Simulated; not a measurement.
# C₆H₁₅ClO₃Ti: single points with varied inputs, part 2 of 2

Gaussian basis; the settings change from run to run. The steps go on from the part before.

## Step 6: HSE06/aug-pcseg-2

This run has multiplicity 3, restricted open-shell orbitals, D4 dispersion, high accuracy.

The input, in.yaml:

```yaml
crystal:
  periodic: [false, false, false]
  atoms:
    - {symbol: C, position_ang: [-1.016844, 1.031963, 2.401562]}
    - {symbol: C, position_ang: [-1.326330, -0.447324, 2.344103]}
    - {symbol: O, position_ang: [-0.443336, -1.138785, 1.511215]}
    - {symbol: Ti, position_ang: [0.972835, -1.212490, 0.457315]}
    - {symbol: Cl, position_ang: [2.323470, -2.887635, 1.087122]}
    - {symbol: O, position_ang: [1.827654, 0.330715, 0.550585]}
    - {symbol: C, position_ang: [2.241834, 1.548672, 0.006411]}
    - {symbol: C, position_ang: [1.685579, 1.771925, -1.382095]}
    - {symbol: O, position_ang: [0.428366, -1.457890, -1.205310]}
    - {symbol: C, position_ang: [-0.569335, -1.541587, -2.179285]}
    - {symbol: C, position_ang: [-1.941127, -1.239735, -1.618561]}
    - {symbol: H, position_ang: [-0.003087, 1.200389, 2.770395]}
    - {symbol: H, position_ang: [-1.100216, 1.483571, 1.409942]}
    - {symbol: H, position_ang: [-1.718202, 1.537979, 3.069398]}
    - {symbol: H, position_ang: [-1.268404, -0.889472, 3.345551]}
    - {symbol: H, position_ang: [-2.345962, -0.611268, 1.973978]}
    - {symbol: H, position_ang: [3.337829, 1.558397, -0.014298]}
    - {symbol: H, position_ang: [1.921517, 2.352239, 0.681130]}
    - {symbol: H, position_ang: [2.038158, 2.726460, -1.780256]}
    - {symbol: H, position_ang: [0.593128, 1.790162, -1.363101]}
    - {symbol: H, position_ang: [2.002932, 0.975287, -2.057938]}
    - {symbol: H, position_ang: [-0.321826, -0.839209, -2.984896]}
    - {symbol: H, position_ang: [-0.544626, -2.550340, -2.607765]}
    - {symbol: H, position_ang: [-1.979715, -0.224904, -1.215057]}
    - {symbol: H, position_ang: [-2.696400, -1.326154, -2.403462]}
    - {symbol: H, position_ang: [-2.192389, -1.936766, -0.816583]}
basis:
  gaussian: {orbitals: aug-pcseg-2}
magnetization: {spin_polarized: false, initial_magnetization: 2}
hamiltonian: {xc: {name: HSE06}, dispersion: d4}
accuracy: high
output: {forces: true}
```

Started as:

```
> dft run in.yaml --threads 11 --pin off --events-out ev --progress --plain --max-ram 174080MiB --backend cuda --devices 0, --max-vram 75GiB
```

The log of the run:

```text
Functional definition: HSE06
  name "HSE06"
  cite "Heyd, Scuseria & Ernzerhof, J. Chem. Phys. 118, 8207 (2003) doi:10.1063/1.1564060"
  cite "Krukau, Vydrov, Izmaylov & Scuseria, J. Chem. Phys. 125, 224106 (2006) doi:10.1063/1.2404663"
  cite "Heyd & Scuseria, J. Chem. Phys. 120, 7274 (2004) doi:10.1063/1.1668634"
  cite "Ernzerhof & Perdew, J. Chem. Phys. 109, 3313 (1998) doi:10.1063/1.476928"
  cite "Perdew, Burke & Ernzerhof, Phys. Rev. Lett. 77, 3865 (1996) doi:10.1103/PhysRevLett.77.3865"
  parent pbe
  parameter a = 0.25
  parameter omega = 0.11/bohr
  # The whole range is PBE's own exchange, as in plane waves. The composition of these papers is wPBEh.
  exchange = pbe_x - a*pbe_x_sr(omega) + a*exact_x_sr(omega)
  correlation = pbe_c
13140 factors; integrals over basis functions are off by at most 2.9e-8 eV
321 factors; integrals over basis functions are off by at most 1.6e-9 eV
mean field evaluation 1: about -48194.4141 eV, gradient 1.2e2 eV
mean field evaluation 2: about -48194.5071 eV, gradient 1.2e2 eV
mean field evaluation 4: about -48219.8714 eV, gradient 5.8e1 eV
mean field evaluation 8: about -48226.5048 eV, gradient 2.5e1 eV
mean field evaluation 16: about -48228.2024 eV, gradient 9.3e-1 eV
mean field evaluation 32: about -48228.2311 eV, gradient 2.3e-8 eV
mean field evaluation 64: about -48228.2125 eV, gradient 2.4e0 eV
mean field evaluation 96: about -48228.2086 eV, gradient 6.2e-1 eV
mean field evaluation 128: about -48228.2312 eV, gradient 2.7e-8 eV
mean field evaluation 160: about -48203.2619 eV, gradient 1.0e2 eV
mean field evaluation 192: about -48224.3369 eV, gradient 1.3e1 eV
mean field evaluation 224: about -48228.1403 eV, gradient 1.6e0 eV
mean field evaluation 256: about -48228.0189 eV, gradient 7.5e0 eV
mean field evaluation 288: about -48228.2025 eV, gradient 4.7e-1 eV
mean field evaluation 320: about -48228.2153 eV, gradient 2.0e-1 eV
mean field evaluation 352: about -48228.2244 eV, gradient 1.6e-1 eV
mean field -48228.23187299 eV, -1772.3548310628 hartree, gradient 3.3e-8 eV, S^2 2.000000; 22 other end points of the search recorded, 0 dependent functions left out
the calculation of the forces begins
reference -48228.23188531 eV, -1772.3548315155 hartree; 58, 56 occupied and 832, 834 virtual orbitals, 13140 factors
Total energy: -48228.80925304 eV, -1772.3760493883 hartree
Atom 0 at    -1.016844     1.031963     2.401562 Å, force    -0.123046     0.071084    -0.027231 eV/Å
Atom 1 at    -1.326330    -0.447324     2.344103 Å, force     0.901058    -0.159404    -0.479149 eV/Å
Atom 2 at    -0.443336    -1.138785     1.511215 Å, force    -3.902440     0.760227     2.901764 eV/Å
Atom 3 at     0.972835    -1.212490     0.457315 Å, force     2.874655    -1.706492     0.070865 eV/Å
Atom 4 at     2.323470    -2.887635     1.087122 Å, force     0.590636    -0.920271     0.342198 eV/Å
Atom 5 at     1.827654     0.330715     0.550585 Å, force     1.298784     2.964364    -0.135530 eV/Å
Atom 6 at     2.241834     1.548672     0.006411 Å, force     0.094116    -0.508594     0.608846 eV/Å
Atom 7 at     1.685579     1.771925    -1.382095 Å, force    -0.173635     0.057741    -0.210678 eV/Å
Atom 8 at     0.428366    -1.457890    -1.205310 Å, force    -1.729554    -0.228719    -3.370376 eV/Å
Atom 9 at    -0.569335    -1.541587    -2.179285 Å, force     0.632299    -0.534729     0.317020 eV/Å
Atom 10 at    -1.941127    -1.239735    -1.618561 Å, force    -0.190762     0.221665     0.072429 eV/Å
Atom 11 at    -0.003087     1.200389     2.770395 Å, force    -0.023380    -0.032761    -0.019578 eV/Å
Atom 12 at    -1.100216     1.483571     1.409942 Å, force     0.014747     0.001685     0.038424 eV/Å
Atom 13 at    -1.718202     1.537979     3.069398 Å, force     0.019648     0.000510    -0.016850 eV/Å
Atom 14 at    -1.268404    -0.889472     3.345551 Å, force    -0.145350    -0.124770     0.088760 eV/Å
Atom 15 at    -2.345962    -0.611268     1.973978 Å, force    -0.144818    -0.106187     0.013677 eV/Å
Atom 16 at     3.337829     1.558397    -0.014298 Å, force    -0.002690     0.051999    -0.066681 eV/Å
Atom 17 at     1.921517     2.352239     0.681130 Å, force    -0.059094     0.094445    -0.062177 eV/Å
Atom 18 at     2.038158     2.726460    -1.780256 Å, force     0.005095    -0.012431     0.031994 eV/Å
Atom 19 at     0.593128     1.790162    -1.363101 Å, force     0.031715    -0.001768    -0.000209 eV/Å
Atom 20 at     2.002932     0.975287    -2.057938 Å, force     0.009201     0.002102     0.056567 eV/Å
Atom 21 at    -0.321826    -0.839209    -2.984896 Å, force    -0.035929     0.110807    -0.029540 eV/Å
Atom 22 at    -0.544626    -2.550340    -2.607765 Å, force    -0.046756     0.038959    -0.083932 eV/Å
Atom 23 at    -1.979715    -0.224904    -1.215057 Å, force    -0.005211    -0.033879    -0.012070 eV/Å
Atom 24 at    -2.696400    -1.326154    -2.403462 Å, force     0.042560     0.001385     0.001536 eV/Å
Atom 25 at    -2.192389    -1.936766    -0.816583 Å, force     0.068150    -0.006968    -0.030081 eV/Å
Dipole moment:    -0.890316     0.907801    -0.350634 e Å
```

Wall time 2.6 min (1 × H100 with 11 threads of AMD EPYC 7R13, shared host); peak host memory 4.2 GiB.

Largest force 4.922 eV/Å, dipole 6.34 D.

## Step 7: HSE06/def2-TZVP

Set apart from the defaults: multiplicity 3, D3(BJ) with three-body dispersion.

Changes to in.yaml since step 6:

```diff
@@ -30,6 +30,5 @@
 basis:
-  gaussian: {orbitals: aug-pcseg-2}
-magnetization: {spin_polarized: false, initial_magnetization: 2}
-hamiltonian: {xc: {name: HSE06}, dispersion: d4}
-accuracy: high
+  gaussian: {orbitals: def2-TZVP}
+magnetization: {spin_polarized: true, initial_magnetization: 2}
+hamiltonian: {xc: {name: HSE06}, dispersion: d3bjatm}
 output: {forces: true}
```

Same command.

The log of the run:

```text
Functional definition: HSE06
  name "HSE06"
  cite "Heyd, Scuseria & Ernzerhof, J. Chem. Phys. 118, 8207 (2003) doi:10.1063/1.1564060"
  cite "Krukau, Vydrov, Izmaylov & Scuseria, J. Chem. Phys. 125, 224106 (2006) doi:10.1063/1.2404663"
  cite "Heyd & Scuseria, J. Chem. Phys. 120, 7274 (2004) doi:10.1063/1.1668634"
  cite "Ernzerhof & Perdew, J. Chem. Phys. 109, 3313 (1998) doi:10.1063/1.476928"
  cite "Perdew, Burke & Ernzerhof, Phys. Rev. Lett. 77, 3865 (1996) doi:10.1103/PhysRevLett.77.3865"
  parent pbe
  parameter a = 0.25
  parameter omega = 0.11/bohr
  # The whole range is PBE's own exchange, as in plane waves. The composition of these papers is wPBEh.
  exchange = pbe_x - a*pbe_x_sr(omega) + a*exact_x_sr(omega)
  correlation = pbe_c
2927 factors; their error is unknown
200 factors; integrals over basis functions are off by at most 2.3e-7 eV
mean field evaluation 1: about -48197.6973 eV, gradient 8.2e1 eV
mean field evaluation 2: about -48059.9288 eV, gradient 1.9e2 eV
mean field evaluation 4: about -48223.2059 eV, gradient 3.2e1 eV
mean field evaluation 8: about -48227.3163 eV, gradient 6.1e0 eV
mean field evaluation 16: about -48227.4883 eV, gradient 1.8e-1 eV
mean field evaluation 32: about -48227.6291 eV, gradient 2.5e-2 eV
mean field evaluation 64: about -48227.4601 eV, gradient 4.5e0 eV
mean field evaluation 96: about -48227.4947 eV, gradient 2.2e0 eV
mean field -48227.62911495 eV, -1772.3326801131 hartree, gradient 4.2e-6 eV, S^2 2.010441; 10 other end points of the search recorded, 0 dependent functions left out
the calculation of the forces begins
reference -48227.62918308 eV, -1772.3326826169 hartree; 58, 56 occupied and 393, 395 virtual orbitals, 2927 factors
Total energy: -48228.15086612 eV, -1772.3518541151 hartree
Atom 0 at    -1.016844     1.031963     2.401562 Å, force    -0.008080     0.229489    -0.074817 eV/Å
Atom 1 at    -1.326330    -0.447324     2.344103 Å, force     0.279419    -0.662662    -0.230707 eV/Å
Atom 2 at    -0.443336    -1.138785     1.511215 Å, force    -2.601180     0.558371     1.815763 eV/Å
Atom 3 at     0.972835    -1.212490     0.457315 Å, force     1.717870    -2.075365     2.233823 eV/Å
Atom 4 at     2.323470    -2.887635     1.087122 Å, force     0.684731    -0.769136     0.191416 eV/Å
Atom 5 at     1.827654     0.330715     0.550585 Å, force     1.453247     3.530892    -0.331963 eV/Å
Atom 6 at     2.241834     1.548672     0.006411 Å, force     0.398806    -0.701999     0.319261 eV/Å
Atom 7 at     1.685579     1.771925    -1.382095 Å, force    -0.228985     0.089343    -0.129287 eV/Å
Atom 8 at     0.428366    -1.457890    -1.205310 Å, force    -2.002075    -0.445234    -4.406747 eV/Å
Atom 9 at    -0.569335    -1.541587    -2.179285 Å, force     0.352268    -0.099702     0.914102 eV/Å
Atom 10 at    -1.941127    -1.239735    -1.618561 Å, force    -0.044809     0.116170    -0.086139 eV/Å
Atom 11 at    -0.003087     1.200389     2.770395 Å, force     0.008306    -0.052138    -0.000857 eV/Å
Atom 12 at    -1.100216     1.483571     1.409942 Å, force     0.001464     0.000569    -0.001780 eV/Å
Atom 13 at    -1.718202     1.537979     3.069398 Å, force    -0.020812    -0.016975     0.009477 eV/Å
Atom 14 at    -1.268404    -0.889472     3.345551 Å, force    -0.022927     0.052537     0.053135 eV/Å
Atom 15 at    -2.345962    -0.611268     1.973978 Å, force    -0.098620     0.099311    -0.031634 eV/Å
Atom 16 at     3.337829     1.558397    -0.014298 Å, force     0.025450     0.097197    -0.006665 eV/Å
Atom 17 at     1.921517     2.352239     0.681130 Å, force    -0.109966     0.094513     0.022594 eV/Å
Atom 18 at     2.038158     2.726460    -1.780256 Å, force     0.012634     0.008333     0.030015 eV/Å
Atom 19 at     0.593128     1.790162    -1.363101 Å, force     0.002480     0.001248    -0.002361 eV/Å
Atom 20 at     2.002932     0.975287    -2.057938 Å, force     0.031392    -0.032060     0.053904 eV/Å
Atom 21 at    -0.321826    -0.839209    -2.984896 Å, force     0.087883     0.055688    -0.163287 eV/Å
Atom 22 at    -0.544626    -2.550340    -2.607765 Å, force     0.070729    -0.064722    -0.186950 eV/Å
Atom 23 at    -1.979715    -0.224904    -1.215057 Å, force    -0.015537    -0.007875     0.009619 eV/Å
Atom 24 at    -2.696400    -1.326154    -2.403462 Å, force    -0.010037     0.001503    -0.001407 eV/Å
Atom 25 at    -2.192389    -1.936766    -0.816583 Å, force     0.036350    -0.007297     0.001491 eV/Å
Dipole moment:    -0.758549     1.020950    -0.493011 e Å
```

Run time: 18 s. Hardware: 1 × H100 with 11 threads of AMD EPYC 7R13, shared host; peak host memory 1.4 GiB.

Largest force 4.861 eV/Å, dipole 6.55 D, ⟨S²⟩ 2.010.

## Step 8: HF/cc-pVTZ

Options: finite nuclei, high accuracy.

Changes to in.yaml since step 7:

```diff
@@ -30,5 +30,5 @@
 basis:
-  gaussian: {orbitals: def2-TZVP}
-magnetization: {spin_polarized: true, initial_magnetization: 2}
-hamiltonian: {xc: {name: HSE06}, dispersion: d3bjatm}
+  gaussian: {orbitals: cc-pVTZ, nuclear_model: gaussian}
+hamiltonian: {xc: {name: HF}}
+accuracy: high
 output: {forces: true}
```

Same command.

The log of the run:

```text
Functional definition: HF
  name "HF"
  cite "Fock, Z. Phys. 61, 126 (1930) doi:10.1007/BF01340294"
  parent pbe
  exchange = exact_x
  correlation = 0
10929 factors; integrals over basis functions are off by at most 1.7e-7 eV
mean field evaluation 1: about -48121.0179 eV, gradient 7.5e1 eV
mean field evaluation 2: about -48121.4911 eV, gradient 7.5e1 eV
mean field evaluation 4: about -48132.8022 eV, gradient 1.2e1 eV
mean field evaluation 8: about -48133.1577 eV, gradient 8.4e-1 eV
mean field evaluation 16: about -48133.1602 eV, gradient 1.3e-6 eV
mean field -48133.16019373 eV, -1768.8610112917 hartree, gradient 3.1e-8 eV, S^2 0.000000; 0 other end points of the search recorded, 0 dependent functions left out
the calculation of the forces begins
reference -48133.16019373 eV, -1768.8610112917 hartree; 57, 57 occupied and 525, 525 virtual orbitals, 10929 factors
Total energy: -48133.16019373 eV, -1768.8610112917 hartree
Atom 0 at    -1.016844     1.031963     2.401562 Å, force     0.080468     0.378741     0.037439 eV/Å
Atom 1 at    -1.326330    -0.447324     2.344103 Å, force    -0.328205    -0.457240     0.193396 eV/Å
Atom 2 at    -0.443336    -1.138785     1.511215 Å, force     0.094656     0.142920     0.015079 eV/Å
Atom 3 at     0.972835    -1.212490     0.457315 Å, force    -0.340480     0.419980    -0.158870 eV/Å
Atom 4 at     2.323470    -2.887635     1.087122 Å, force     0.266860    -0.331156     0.124860 eV/Å
Atom 5 at     1.827654     0.330715     0.550585 Å, force    -0.042130    -0.036409    -0.158945 eV/Å
Atom 6 at     2.241834     1.548672     0.006411 Å, force     0.350543     0.190586     0.440599 eV/Å
Atom 7 at     1.685579     1.771925    -1.382095 Å, force    -0.121914     0.060860    -0.365524 eV/Å
Atom 8 at     0.428366    -1.457890    -1.205310 Å, force    -0.129311    -0.005723     0.108175 eV/Å
Atom 9 at    -0.569335    -1.541587    -2.179285 Å, force     0.328755    -0.167846    -0.466274 eV/Å
Atom 10 at    -1.941127    -1.239735    -1.618561 Å, force    -0.360027     0.057311     0.137299 eV/Å
Atom 11 at    -0.003087     1.200389     2.770395 Å, force    -0.312307    -0.024600    -0.096556 eV/Å
Atom 12 at    -1.100216     1.483571     1.409942 Å, force     0.017735    -0.102361     0.295294 eV/Å
Atom 13 at    -1.718202     1.537979     3.069398 Å, force     0.188341    -0.141744    -0.186043 eV/Å
Atom 14 at    -1.268404    -0.889472     3.345551 Å, force    -0.024376     0.178246    -0.375168 eV/Å
Atom 15 at    -2.345962    -0.611268     1.973978 Å, force     0.390891     0.070079     0.143906 eV/Å
Atom 16 at     3.337829     1.558397    -0.014298 Å, force    -0.415993     0.002815    -0.002112 eV/Å
Atom 17 at     1.921517     2.352239     0.681130 Å, force     0.121911    -0.305071    -0.265521 eV/Å
Atom 18 at     2.038158     2.726460    -1.780256 Å, force    -0.098200    -0.260060     0.114139 eV/Å
Atom 19 at     0.593128     1.790162    -1.363101 Å, force     0.311237     0.012186    -0.029536 eV/Å
Atom 20 at     2.002932     0.975287    -2.057938 Å, force    -0.094108     0.256676     0.178319 eV/Å
Atom 21 at    -0.321826    -0.839209    -2.984896 Å, force    -0.101985    -0.269283     0.309856 eV/Å
Atom 22 at    -0.544626    -2.550340    -2.607765 Å, force    -0.021100     0.383665     0.161340 eV/Å
Atom 23 at    -1.979715    -0.224904    -1.215057 Å, force    -0.017768    -0.288727    -0.120169 eV/Å
Atom 24 at    -2.696400    -1.326154    -2.403462 Å, force     0.210915     0.026693     0.212324 eV/Å
Atom 25 at    -2.192389    -1.936766    -0.816583 Å, force     0.045591     0.209462    -0.247309 eV/Å
Dipole moment:    -0.597092     0.742541    -0.279244 e Å
```

It took 14 s on 1 × H100 with 11 threads of AMD EPYC 7R13, shared host; peak host memory 3 GiB.

Largest force 0.595 eV/Å, dipole 4.77 D.

## Step 9: r2SCAN0/6-31G

Set apart from the defaults: atoms shaken by 0.03 Å, D3(BJ) with three-body dispersion.

The input, in.yaml:

```yaml
crystal:
  periodic: [false, false, false]
  atoms:
    - {symbol: C, position_ang: [-0.992063, 1.036456, 2.380306]}
    - {symbol: C, position_ang: [-1.324928, -0.433098, 2.311009]}
    - {symbol: O, position_ang: [-0.450854, -1.137326, 1.490263]}
    - {symbol: Ti, position_ang: [0.970375, -1.240686, 0.495054]}
    - {symbol: Cl, position_ang: [2.335083, -2.901481, 1.164420]}
    - {symbol: O, position_ang: [1.810200, 0.318123, 0.538736]}
    - {symbol: C, position_ang: [2.257856, 1.508066, -0.002248]}
    - {symbol: C, position_ang: [1.682877, 1.800011, -1.417450]}
    - {symbol: O, position_ang: [0.478823, -1.396925, -1.180092]}
    - {symbol: C, position_ang: [-0.612423, -1.510973, -2.176714]}
    - {symbol: C, position_ang: [-1.932150, -1.235038, -1.639938]}
    - {symbol: H, position_ang: [-0.014294, 1.178736, 2.736202]}
    - {symbol: H, position_ang: [-1.065588, 1.453816, 1.435731]}
    - {symbol: H, position_ang: [-1.716563, 1.544060, 3.097101]}
    - {symbol: H, position_ang: [-1.263262, -0.905831, 3.325888]}
    - {symbol: H, position_ang: [-2.350958, -0.678104, 1.983443]}
    - {symbol: H, position_ang: [3.380611, 1.565416, -0.006754]}
    - {symbol: H, position_ang: [1.895993, 2.365972, 0.711488]}
    - {symbol: H, position_ang: [1.966642, 2.684700, -1.759447]}
    - {symbol: H, position_ang: [0.564792, 1.798345, -1.360834]}
    - {symbol: H, position_ang: [1.983150, 0.953703, -2.063923]}
    - {symbol: H, position_ang: [-0.305937, -0.796561, -2.962375]}
    - {symbol: H, position_ang: [-0.537881, -2.550140, -2.579402]}
    - {symbol: H, position_ang: [-1.944550, -0.252511, -1.220303]}
    - {symbol: H, position_ang: [-2.684515, -1.278652, -2.388945]}
    - {symbol: H, position_ang: [-2.179907, -1.987386, -0.831634]}
basis:
  gaussian: {orbitals: 6-31G}
hamiltonian: {xc: {name: r2SCAN0}, dispersion: d3bjatm}
```

Started as:

```
> dft run in.yaml --threads 11 --pin off --events-out ev --progress --plain --max-ram 174080MiB --backend cpu
```

The log of the run:

```text
Functional definition: r2SCAN0
  name "r2SCAN0"
  cite "Bursch, Neugebauer, Ehlert & Grimme, J. Chem. Phys. 156, 134105 (2022) doi:10.1063/5.0086040"
  cite "Furness, Kaplan, Ning, Perdew & Sun, J. Phys. Chem. Lett. 11, 8208 (2020) doi:10.1021/acs.jpclett.0c02405"
  cite "Furness, Kaplan, Ning, Perdew & Sun, J. Phys. Chem. Lett. 11, 9248 (2020) doi:10.1021/acs.jpclett.0c03077"
  parent r2scan
  parameter a = 0.25
  parameter k0 = 0.174
  parameter k1 = 0.065
  parameter a1 = 4.9479
  exchange = (1 - a)*r2scan_x(k0 = k0, k1 = k1, a1 = a1) + a*exact_x
  correlation = r2scan_c
2011 factors; integrals over basis functions are off by at most 1.8e-4 eV
mean field evaluation 1: about -48216.6472 eV, gradient 9.1e1 eV
mean field evaluation 2: about -47916.8690 eV, gradient 4.4e2 eV
mean field evaluation 4: about -48233.0111 eV, gradient 2.3e1 eV
mean field evaluation 8: about -48234.8292 eV, gradient 2.1e0 eV
mean field evaluation 16: about -48234.8408 eV, gradient 1.1e-3 eV
mean field -48234.84078819 eV, -1772.5977042166 hartree, gradient 5.3e-5 eV, S^2 0.000000; 0 other end points of the search recorded, 0 dependent functions left out
reference -48234.84080654 eV, -1772.5977048911 hartree; 57, 57 occupied and 96, 96 virtual orbitals, 2011 factors
Total energy: -48235.10355227 eV, -1772.6073606184 hartree
```

Run time: 3.4 s. Hardware: 11 threads of AMD EPYC 7R13, shared host; peak memory 0.79 GiB.

## Step 10: The runs in one table

```
              level  charge  multiplicity               geometry  functions  energy (eV)     time
B3LYP5/ANO-RCC-VTZP       0             1  relaxed, point charge        573   -48413.335     14 s
  PBEsol/cc-pVTZ-DK       0             1                relaxed        582   -48302.335    3.8 s
      wB97/def2-SVP       0             1                 shaken        250   -48199.157      5 s
  wB97X/def2-mTZVPP       1             2                 scaled        321   -48235.768     20 s
  HSE06/aug-pcseg-2       0             3                relaxed        890   -48228.809  2.6 min
    HSE06/def2-TZVP       0             3                relaxed        451   -48228.151     18 s
         HF/cc-pVTZ       0             1                relaxed        582   -48133.160     14 s
      r2SCAN0/6-31G       0             1                 shaken        153   -48235.104    3.4 s
```

## Step 11: Summary of results

What follows sums up all 2 parts.

| quantity | value |
| --- | --- |
| runs | 8 |
| quickest | r2SCAN0/6-31G, 3.4 s |
| slowest | HSE06/aug-pcseg-2, 2.6 min |
| spread of total energies, same state and geometry | 169.2 eV |
| dipole, same state and geometry | 4.77 to 5.03 D |

Run time spans a factor of 46, from r2SCAN0/6-31G to HSE06/aug-pcseg-2. The jobs differ in tasks and options as well as level. Total energies at one charge and spin differ by 169 eV between levels, so only differences within one level mean anything. Some of these runs are scalar-relativistic and others not, which shifts the totals of all-electron atoms past neon by eV; core potentials, where a basis has them, take the core out of the total altogether. At the PBE0-D4/def2-TZVP geometry and in the same state, runs without warnings or point charges leave forces up to 0.60 eV/Å (HF/cc-pVTZ).
